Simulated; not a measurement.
# GeH₂ (singlet): correlated methods under varied settings at scale of all distances = 1.774, part 2 of 2

Gaussian basis; the settings change from run to run. Earlier steps stand in the parts before.

### 5 CCSD(T) on UHF/def2-SVPD

The input, in.yaml:

```yaml
crystal:
  periodic: [false, false, false]
  atoms:
    - {symbol: Ge, position_ang: [0.000000, -0.053691, 0.000000]}
    - {symbol: H, position_ang: [0.000000, 1.934696, -2.010809]}
    - {symbol: H, position_ang: [0.000000, 1.934688, 2.010817]}
basis:
  gaussian: {orbitals: def2-SVPD}
magnetization: {spin_polarized: true, initial_magnetization: 0}
correlation: {method: ccsd_t, electrons: valence}
accuracy: high
output: {forces: true}
```

Launch:

```bash
$ dft run in.yaml --threads 1 --pin off --events-out ev --progress --plain --max-ram 2393MiB
```

Output:

```text
Functional definition: HF
  name "HF"
  cite "Fock, Z. Phys. 61, 126 (1930) doi:10.1007/BF01340294"
  parent pbe
  exchange = exact_x
  correlation = 0
961 factors; integrals over basis functions are off by at most 3.9e-9 eV
mean field evaluation 1: about -56487.5258 eV, gradient 1.2e1 eV
mean field evaluation 2: about -56487.5288 eV, gradient 1.2e1 eV
mean field evaluation 4: about -56490.2581 eV, gradient 1.5e0 eV
mean field evaluation 8: about -56490.2831 eV, gradient 3.2e-4 eV
mean field evaluation 16: about -56490.5862 eV, gradient 2.0e0 eV
mean field evaluation 32: about -56492.3912 eV, gradient 2.7e-1 eV
mean field evaluation 64: about -56490.2831 eV, gradient 2.0e-4 eV
mean field evaluation 96: about -56492.5070 eV, gradient 1.8e-8 eV
mean field evaluation 128: about -56492.5645 eV, gradient 1.1e0 eV
mean field evaluation 160: about -56492.6722 eV, gradient 1.3e-1 eV
mean field evaluation 192: about -56492.6537 eV, gradient 1.1e0 eV
mean field evaluation 224: about -56492.3876 eV, gradient 2.6e-1 eV
mean field evaluation 256: about -56492.6727 eV, gradient 6.1e-8 eV
mean field evaluation 288: about -56488.9478 eV, gradient 7.8e-4 eV
mean field evaluation 320: about -56492.4015 eV, gradient 2.6e-3 eV
mean field evaluation 352: about -56488.3738 eV, gradient 4.2e0 eV
mean field evaluation 384: about -56490.6379 eV, gradient 2.1e-2 eV
mean field evaluation 416: about -56490.6381 eV, gradient 1.1e-2 eV
mean field evaluation 448: about -56484.5897 eV, gradient 3.7e0 eV
mean field evaluation 480: about -56492.4873 eV, gradient 1.3e-1 eV
mean field evaluation 512: about -56488.7258 eV, gradient 1.8e-2 eV
mean field evaluation 544: about -56492.6726 eV, gradient 5.4e-2 eV
mean field evaluation 576: about -56485.8232 eV, gradient 5.3e-1 eV
mean field evaluation 608: about -56485.8723 eV, gradient 8.4e-3 eV
mean field evaluation 640: about -56485.3100 eV, gradient 1.6e-3 eV
mean field evaluation 672: about -56485.4033 eV, gradient 2.1e0 eV
mean field evaluation 704: about -56486.0446 eV, gradient 3.6e0 eV
mean field evaluation 736: about -56485.1375 eV, gradient 1.0e-2 eV
mean field evaluation 768: about -56484.5914 eV, gradient 1.0e-2 eV
mean field evaluation 800: about -56492.5070 eV, gradient 2.1e-4 eV
mean field evaluation 832: about -56488.2386 eV, gradient 3.2e0 eV
mean field evaluation 864: about -56490.6599 eV, gradient 6.3e0 eV
mean field evaluation 896: about -56491.6816 eV, gradient 2.3e0 eV
mean field evaluation 928: about -56491.3579 eV, gradient 2.3e-2 eV
mean field evaluation 960: about -56492.4627 eV, gradient 4.0e-1 eV
mean field evaluation 992: about -56492.4878 eV, gradient 5.3e-3 eV
mean field evaluation 1024: about -56492.1266 eV, gradient 4.4e-1 eV
mean field evaluation 1056: about -56490.8081 eV, gradient 1.9e0 eV
mean field evaluation 1088: about -56478.6002 eV, gradient 2.3e1 eV
mean field evaluation 1120: about -56491.3580 eV, gradient 9.4e-4 eV
mean field evaluation 1152: about -56487.4924 eV, gradient 4.3e0 eV
mean field evaluation 1184: about -56492.6634 eV, gradient 4.9e-1 eV
mean field evaluation 1216: about -56492.1644 eV, gradient 3.4e-1 eV
mean field evaluation 1248: about -56492.2120 eV, gradient 7.1e-4 eV
mean field evaluation 1280: about -56490.5998 eV, gradient 1.3e-2 eV
mean field evaluation 1312: about -56490.5993 eV, gradient 2.3e-4 eV
mean field -56492.67265751 eV, -2076.0674280547 hartree, gradient 6.1e-8 eV, S^2 1.695841; 27 other end points of the search recorded, 0 dependent functions left out
determinant -56492.67265751 eV, -2076.0674280547 hartree, with singles and doubles -56498.00787039 eV, -2076.2634935118 hartree
determinant -56492.50700326 eV, -2076.0613403734 hartree, with singles and doubles -56497.64348659 eV, -2076.2501026539 hartree
determinant -56492.48778597 eV, -2076.0606341509 hartree, with singles and doubles -56497.62689334 eV, -2076.2494928634 hartree
determinant -56492.40151371 eV, -2076.0574637039 hartree, with singles and doubles -56497.82686529 eV, -2076.2568416968 hartree
determinant -56492.21198262 eV, -2076.0504985647 hartree, with singles and doubles -56497.42903313 eV, -2076.2422216348 hartree
determinant -56491.35797708 eV, -2076.0191144399 hartree, with singles and doubles -56497.72269144 eV, -2076.2530133784 hartree
determinant -56491.28519010 eV, -2076.0164395677 hartree, with singles and doubles -56496.28686462 eV, -2076.2002477163 hartree
determinant -56490.70642541 eV, -2075.9951703577 hartree, with singles and doubles -56496.20956651 eV, -2076.1974070631 hartree
determinant -56490.63836336 eV, -2075.9926691234 hartree, with singles and doubles -56496.20691718 eV, -2076.1973097019 hartree
determinant -56490.59934015 eV, -2075.9912350471 hartree, with singles and doubles -56495.95058749 eV, -2076.1878897595 hartree
determinant -56490.57075033 eV, -2075.9901843906 hartree, with singles and doubles -56495.94469254 eV, -2076.1876731242 hartree
determinant -56492.67265751 eV, -2076.0674280547 hartree, with singles and doubles -56498.17269033 eV, -2076.2695505328 hartree
determinant -56492.50700326 eV, -2076.0613403734 hartree, with singles and doubles -56497.73073621 eV, -2076.2533090184 hartree
determinant -56492.48778597 eV, -2076.0606341509 hartree, with singles and doubles -56497.70804766 eV, -2076.2524752297 hartree
determinant -56492.40151371 eV, -2076.0574637039 hartree, with singles and doubles -56498.15686468 eV, -2076.2689689508 hartree
determinant -56491.35797708 eV, -2076.0191144399 hartree, with singles and doubles -56497.71569090 eV, -2076.2527561136 hartree
determinant -56492.21198262 eV, -2076.0504985647 hartree, with singles and doubles -56497.43942019 eV, -2076.2426033520 hartree
determinant -56491.28519010 eV, -2076.0164395677 hartree, with singles and doubles -56496.28621854 eV, -2076.2002239733 hartree
determinant -56490.70642541 eV, -2075.9951703577 hartree, with singles and doubles -56496.20797937 eV, -2076.1973487366 hartree
determinant -56490.63836336 eV, -2075.9926691234 hartree, with singles and doubles -56496.20291401 eV, -2076.1971625880 hartree
determinant -56490.59934015 eV, -2075.9912350471 hartree, with singles and doubles -56495.94424251 eV, -2076.1876565857 hartree
determinant -56490.57075033 eV, -2075.9901843906 hartree, with singles and doubles -56495.93946541 eV, -2076.1874810305 hartree
determinant -56491.49840724 eV, -2076.0242751533 hartree, with singles and doubles -56498.04193313 eV, -2076.2647452942 hartree
determinant -56491.49840724 eV, -2076.0242751533 hartree, with singles and doubles -56498.18720866 eV, -2076.2700840715 hartree
determinant -56490.28312144 eV, -2075.9796142239 hartree, with singles and doubles -56498.24194717 eV, -2076.2720956746 hartree
9 core orbitals not correlated: weight in the atoms' cores, before any rotation towards them, 1.000 or more for the frozen orbitals, at most 0.000 for the correlated occupied ones
reference -56492.67265751 eV, -2076.0674280547 hartree; 8, 8 occupied and 37, 37 virtual orbitals, 961 factors
second order -4.93372772 eV of doubles, -0.00000000 eV of singles
cycle   1  -5.50003159 eV  change    1.2e-6 eV  update   3.6e-6
cycle   2  -5.50002671 eV  change    4.9e-6 eV  update   3.0e-6
cycle   3  -5.50002332 eV  change    3.4e-6 eV  update   2.3e-6
cycle   4  -5.50001623 eV  change    7.1e-6 eV  update   1.8e-6
cycle   5  -5.50001132 eV  change    4.9e-6 eV  update   1.2e-6
cycle   6  -5.50000775 eV  change    3.6e-6 eV  update   7.3e-7
cycle   7  -5.50000678 eV  change    9.7e-7 eV  update   4.7e-7
cycle   8  -5.50000615 eV  change    6.2e-7 eV  update   3.9e-7
cycle   9  -5.50000527 eV  change    8.9e-7 eV  update   3.0e-7
cycle  10  -5.50000435 eV  change    9.2e-7 eV  update   2.1e-7
cycle  11  -5.50000387 eV  change    4.8e-7 eV  update   1.4e-7
cycle  12  -5.50000379 eV  change    7.4e-8 eV  update   9.3e-8
cycle  13  -5.50000372 eV  change    7.4e-8 eV  update   6.7e-8
cycle  14  -5.50000375 eV  change   -2.9e-8 eV  update   4.7e-8
cycle  15  -5.50000354 eV  change    2.1e-7 eV  update   1.1e-7
cycle  16  -5.50000340 eV  change    1.4e-7 eV  update   6.6e-8
cycle  17  -5.50000315 eV  change    2.5e-7 eV  update   4.2e-8
cycle  18  -5.50000309 eV  change    6.4e-8 eV  update   2.1e-8
cycle  19  -5.50000307 eV  change    1.5e-8 eV  update   1.2e-8
cycle  20  -5.50000307 eV  change    2.4e-9 eV  update   8.7e-9
cycle  21  -5.50000307 eV  change   7.7e-10 eV  update   6.1e-9
cycle  22  -5.50000307 eV  change   -5.3e-9 eV  update   3.6e-9
cycle  23  -5.50000308 eV  change   -6.7e-9 eV  update   2.7e-9
cycle  24  -5.50000308 eV  change   5.2e-10 eV  update   1.7e-9
cycle  25  -5.50000308 eV  change   7.9e-10 eV  update   1.1e-9
cycle  26  -5.50000308 eV  change    1.2e-9 eV  update  8.3e-10
perturbative correction -0.23699916 eV, -0.0087095585 hartree
WARN: the results are in doubt because among natural orbitals full CI differs from the method by -0.104 eV
the calculation of the forces begins
Total energy: -56498.40965975 eV, -2076.2782589983 hartree
Atom 0 at     0.000000    -0.053691     0.000000 Å, force    -0.000000     1.842719     0.000004 eV/Å
Atom 1 at     0.000000     1.934696    -2.010809 Å, force     0.000000    -0.921361     0.929593 eV/Å
Atom 2 at     0.000000     1.934688     2.010817 Å, force     0.000000    -0.921358    -0.929597 eV/Å
Dipole moment:    -0.000000    -0.465563    -0.000001 e Å
In doubt: among natural orbitals full CI differs from the method by -0.104 eV
```

It took 87 s on 1 thread of Intel Xeon Platinum 8259CL at 2.50GHz, shared host; peak memory 0.32 GiB.

From the report: ⟨S²⟩ of the determinant 1.696 (pure singlet: 0.00); correlation -5.7370 eV; T1 0.059; largest double amplitude 0.15. The determinant is far from a pure spin state, so its energy mixes those of several spin states (harmless only where they are near-degenerate, as at dissociation). The program marks this result as in doubt; its last lines say why.

### 6 All runs side by side

 † marks a result that the program doubts.

```
                     level         correlated  functions  energy (eV)   time
      MRCISD+Q(6,5)/STO-3G  outside noble gas         20  -55854.4565  1.4 s
   CCSD(T) on UHF/6-31G* †                all         39  -56499.7617   56 s
 CCSDT(Q) on RHF/def2-TZVP  outside noble gas         60  -56502.6092   62 s
CCSD(T) on UHF/def2-SVPD †            valence         54  -56498.4097   87 s
```

### 7 Summary of results

The summary covers parts 1 to 2.

| quantity | value |
| --- | --- |
| runs | 4 |
| quickest | MRCISD+Q(6,5)/STO-3G, 1.4 s |
| slowest | CCSD(T) on UHF/def2-SVPD †, 87 s |

Total energies in different bases, with other cores or another treatment of relativity can't be set against each other. CCSD(T) on UHF/def2-SVPD † took 63 times as long as MRCISD+Q(6,5)/STO-3G; the jobs differ in more than the method.
